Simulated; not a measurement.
# P2C: from a guess to a relaxed structure, part 3 of 3

Aim: relax a trial structure of P2C and see where it ends.

DFT PBE, scalar-relativistic, plane waves, PAW. Earlier steps stand in the parts before.

**5. Second relaxation, mesh chosen anew**

input.yaml reads:

```yaml
crystal:
  lattice:
    - [4.0385303456, 3.3e-09, 0.0]
    - [-2.0192651756, 3.4974698716, 0.0]
    - [0.0, 0.0, 2.4205323318]
  atoms:
    - { symbol: P, position: [0.3333333333, 0.6666666667, 0.5] }
    - { symbol: P, position: [0.6666666667, 0.3333333333, 0.5] }
    - { symbol: C, position: [0.0, 0.0, 0.0] }
basis:
  ecutwfc: 420
kpoints:
  mp_grid: { grid: [12, 12, 18] }
hamiltonian:
  xc: pbe
scf:
  occupations: { method: gaussian, width: 0.1 }
output:
  forces: true
  stress: true
  eigenvalues: true
relax:
  adjacent_minimum: "off"
  f_tol: 0.01
  max_steps: 80
  cell: { stress_tol: 0.05 }
```

Command:

```sh
dft run input.yaml --threads 1 --pin off --max-ram 2560MiB --backend cpu --events-out ev --progress --plain --runs-dir out
```

Output (excerpt; [...] marks lines left out):

```text
Warning: RAYON_NUM_THREADS=1 ignored (pool sized by the plan → 1); use --threads N
[...]
Pseudopotentials: kind: paw
Pseudopotential: P, paw, valence charge 5, recommended cutoff 420 eV (normal), P.paw
Pseudopotential: C, paw, valence charge 4, recommended cutoff 420 eV (normal), C.paw
Functional definition: PBE
[...]
Crystal: 3 atoms, lattice volume = 34.189 Å³
[...]
  cell:  # Å, volume = 34.1670 Å³
    - [4.04541298652773, 3.272147891074118e-9, 1.750402194421968e-19]
    - [-2.022706496097628, 3.503430413496415, -8.75201098437164e-20]
    - [1.0491205321422186e-19, -3.0641782060206403e-33, 2.4107373716031035]
  atoms:
    - { symbol: P, position: [0.3333333333333332, 0.6666666666666665, 0.5] }
    - { symbol: P, position: [0.6666666666666665, 0.3333333333333333, 0.5] }
    - { symbol: C, position: [-1.3684227827396292e-35, -1.1472161858782333e-35, -2.173362978918411e-70] }
```

Wall time 17 s (1 thread of Intel Xeon at 2.70GHz, shared host); peak memory 0.39 GiB.

Relaxation path:

```
step  E - E(step 1) (eV/cell)  largest force component (eV/Å)  pressure (GPa)  volume (Å³)
   1                   0.0000                          0.0000           -0.05        34.19
   2                  -0.0007                          0.0000           -0.02        34.18
   3                  -0.0008                          0.0000            0.00        34.17
   4                  -0.0008                          0.0000            0.00        34.17
```

Step 1 is the start. Step 4 repeats the geometry before it on a plane-wave basis chosen anew for that cell, so its energy need not be comparable with the rows above.

|  | before | after | change |
| --- | --- | --- | --- |
| a (Å) | 4.039 | 4.045 | +0.2 % |
| b (Å) | 4.039 | 4.045 | +0.2 % |
| c (Å) | 2.421 | 2.411 | -0.4 % |
| volume (Å³/atom) | 11.40 | 11.39 | -0.1 % |
| shortest distance (Å) | 2.332 | 2.336 | +0.2 % |
| space group (0.01 Å) | P6/mmm | P6/mmm | same |

Forces and stress were held to the start's 24 operations: a distortion of lower symmetry was not tested.

**6. Results**

This closing draws on all 3 parts. Changes of volume or cell count from the first structure of part 1.

| quantity | value |
| --- | --- |
| symmetry at the end (tolerance 0.05 Å) | space group P6/mmm (No. 191) |
| conventional cell | a = 4.045 Å, b = 4.045 Å, c = 2.411 Å, α = 90.00°, β = 90.00°, γ = 120.00° |
| volume | 11.39 Å³/atom |
| energy over the elements, black P | +1.87 eV/atom |
| gap on the mesh | none (metal) |

**Reading.** The space group P6/mmm (No. 191) is kept, and the volume per atom shrinks by 26.6 % from the first guess. With a positive formation energy it can't be a ground state. No finished test with a distortion of lower symmetry is shown, so the end may be a saddle point. Other magnetic orders were not searched.
